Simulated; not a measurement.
**HfTi (P-6m2): band structure, by script**

Does HfTi (P-6m2) have a gap, and where are its band edges? A script is to give a band structure; the system is HfTi (P-6m2).

Computed with an electronic-structure code through its Python package. Level of theory: DFT LDA, plane waves, PAW.

## (1) Starting point

The structure is hexagonal, space group P-6m2 (No. 187). The conventional cell has a = 3.086 Å, b = 3.086 Å, c = 4.829 Å, α = 90.00°, β = 90.00°, γ = 120.00°. Hf (site symmetry -6m2) has 6 Ti at 3.00 Å and 6 Hf at 3.09 Å as nearest neighbours. Ti (site symmetry -6m2) has 6 Hf at 3.00 Å and 6 Ti at 3.09 Å as nearest neighbours.

Input file POSCAR:

```text
HfTi
1.0
   3.08614830    0.00000000    0.00000000
  -1.54307415    2.67268283    0.00000000
   0.00000000    0.00000000    4.82925934
Hf Ti
1 1
Direct
   0.66666667    0.33333333    0.50000000
   0.33333333    0.66666667    0.00000000
```

## (2) The code

Input file bands_hfti.py:

```python
"""Band structure of HfTi."""

from collections import Counter
import warnings

import dft as az
from ase.io import read
import matplotlib.pyplot as plt
import numpy as np
from pymatgen.core import Structure


def main() -> None:
    warnings.simplefilter("ignore", az.DeckWarning)

    atoms = read("POSCAR", format="vasp")
    hfti = az.Crystal.from_ase(atoms)

    # high-symmetry points in fractions of the reciprocal vectors
    path = [
        ("G", (0.0, 0.0, 0.0)),
        ("M", (0.5, 0.0, 0.0)),
        ("K", (0.33333, 0.33333, 0.0)),
        ("G", (0.0, 0.0, 0.0)),
        ("A", (0.0, 0.0, 0.5)),
        ("L", (0.5, 0.0, 0.5)),
        ("H", (0.33333, 0.33333, 0.5)),
        ("A", (0.0, 0.0, 0.5)),
    ]
    setup = (
        hfti.calculation()
        .kpoints(10, 10, 5)  # sampling of the Brillouin zone
        .functional("LDA")
        .occupations("methfessel_paxton", width=0.15)  # smearing steadies the SCF of a metal
        .band_structure([point for _, point in path], intervals=4)  # levels along the path at the converged density
        .scf(extra_bands=6)
    )
    planned = setup.session().plan(threads=1)
    facts = planned.describe()
    print("plan:", facts["n_bands"], "bands,", len(facts["kpoints_frac"]), "k-points, plane waves", facts["n_pw_range"], "grid", facts["fft_dense"])
    result = planned.execute()
    rep = result.report

    n_atoms = len(rep["lattice"]["sites"])
    print("F =", round(rep["free_energy_ev"], 4), "eV for", n_atoms, "atoms")
    print("E(sigma -> 0) =", round(rep["energy_sigma0_ev"], 4), "eV, TS =", round(rep["entropy_ts_ev"], 5), "eV")
    print("closed by", rep["closed_by"], "after", rep["n_iterations"], "iterations")

    final = Structure(result.lattice.cell_ang, [s.symbol for s in result.lattice.sites], [s.position_frac for s in result.lattice.sites])
    # shortest distances, periodic images included
    shortest = {}
    for site, neighbours in zip(final, final.get_all_neighbors(5.0)):
        for other in neighbours:
            pair = "-".join(sorted((site.specie.symbol, other.specie.symbol)))
            shortest[pair] = min(shortest.get(pair, 9e9), other.nn_distance)
    for pair, distance in sorted(shortest.items(), key=lambda item: item[1]):
        print(f"shortest {pair:6s} {distance:.4f} A")

    bands = result.band_structure()
    fermi = bands.fermi_energy_ev
    print(f"zero of the bands: {fermi:.3f} eV, the Fermi level found on the SCF mesh")
    reciprocal = 2 * np.pi * np.linalg.inv(result.lattice.cell_ang).T
    steps = np.linalg.norm(np.diff(bands.kpoints_frac @ reciprocal, axis=0), axis=1)
    distance = np.concatenate([[0], np.cumsum(steps)])
    fig, ax = plt.subplots(figsize=(5, 4))
    for channel, colour in zip(bands.channels, ("C0", "C3")):
        ax.plot(distance, channel.eigenvalues_ev - fermi, colour, lw=1)
    ax.set_xticks(distance[::4], [label for label, _ in path])
    ax.set(ylim=(-6, 6), ylabel="E - E_F (eV)", xlim=(0, distance[-1]))
    ax.grid(axis="x")
    fig.savefig("bands.png", dpi=100)
    first = bands.channels[0].eigenvalues_ev - fermi
    near = np.argsort(np.abs(first.mean(axis=0)))[:4]
    for band in sorted(near):
        print(f"band {band + 1}: {first[:, band].min():.3f} to {first[:, band].max():.3f} eV")


if __name__ == "__main__":
    main()
```

## (3) Launch

Started as:

```console
$ python bands_hfti.py
```

Log:

```text
plan: 25 bands, 42 k-points, plane waves [761, 790] grid [24, 24, 36]
F = -17926.9905 eV for 2 atoms
E(sigma -> 0) = -17926.9919 eV, TS = -0.00577 eV
closed by deck_thresholds after 7 iterations
shortest Hf-Ti  3.0009 A
shortest Hf-Hf  3.0861 A
shortest Ti-Ti  3.0861 A
zero of the bands: 16.638 eV, the Fermi level found on the SCF mesh
band 18: -2.031 to 0.752 eV
band 19: -1.292 to 0.752 eV
band 20: -0.230 to 1.087 eV
band 21: -0.116 to 1.372 eV
```

It took 3.4 s on 1 thread of Intel Xeon 6975P-C (Granite Rapids), shared host; peak memory 0.52 GiB.

Lines on the test bed's own set-up are left out of the output.

## (4) The run's own record

The report of the run holds:

```csv
item,value
SCF cycles in all,7
k-points solved,42
plane waves,761
bands,25
valence electrons,38
free energy (eV),-17926.99047
Fermi level (eV),16.638
"lowest empty less highest filled level on the mesh, by band count (eV)",-1.030
```

## (5) Bands along the path

The run's results hold a band table, bands.tsv.

From bands.tsv, the levels nearest the Fermi level at the path's corners, in eV from the Fermi level:

```tsv
point	band 16	band 17	band 18	band 19	band 20	band 21	band 22	band 23
Γ	-6.84	-3.12	0.75	0.75	0.96	1.09	1.55	1.55
M	-3.16	-2.15	-2.03	-0.63	0.43	0.74	1.38	2.90
K	-1.89	-1.67	-1.43	-1.29	0.26	0.26	1.75	3.29
Γ	-6.84	-3.12	0.75	0.75	0.96	1.09	1.55	1.55
A	-5.53	-4.06	0.08	0.27	0.61	0.61	0.80	0.80
L	-3.16	-2.88	-0.91	-0.76	1.03	1.37	1.71	2.71
H	-1.47	-1.47	-1.32	-1.12	-0.20	-0.07	1.90	1.98
A	-5.53	-4.06	0.08	0.27	0.61	0.61	0.80	0.80
```

## (6) Outcome

```
         quantity                                value
      free energy  -17926.9905 eV (-8963.4952 eV/atom)
bands on the path                cross the Fermi level
```

In words: Bands cross the Fermi level along the path, so it is a metal at this level. What to keep in mind:
- The run is spin-unpolarised.
- Under cold or Methfessel-Paxton smearing the entropy term is a generalised one and can be negative.
- The computed bands are complete only to about 1.8 eV above the Fermi level.
- The mesh is modest for a metal, so energies can be off by several to tens of meV an atom and pressures by half a GPa or more; differences at equal mesh fare better.
- The structure comes from a database of computed cells and needn't be a stable or known phase.
- Gaps and levels are Kohn-Sham values on a finite set of k-points, without spin-orbit coupling.
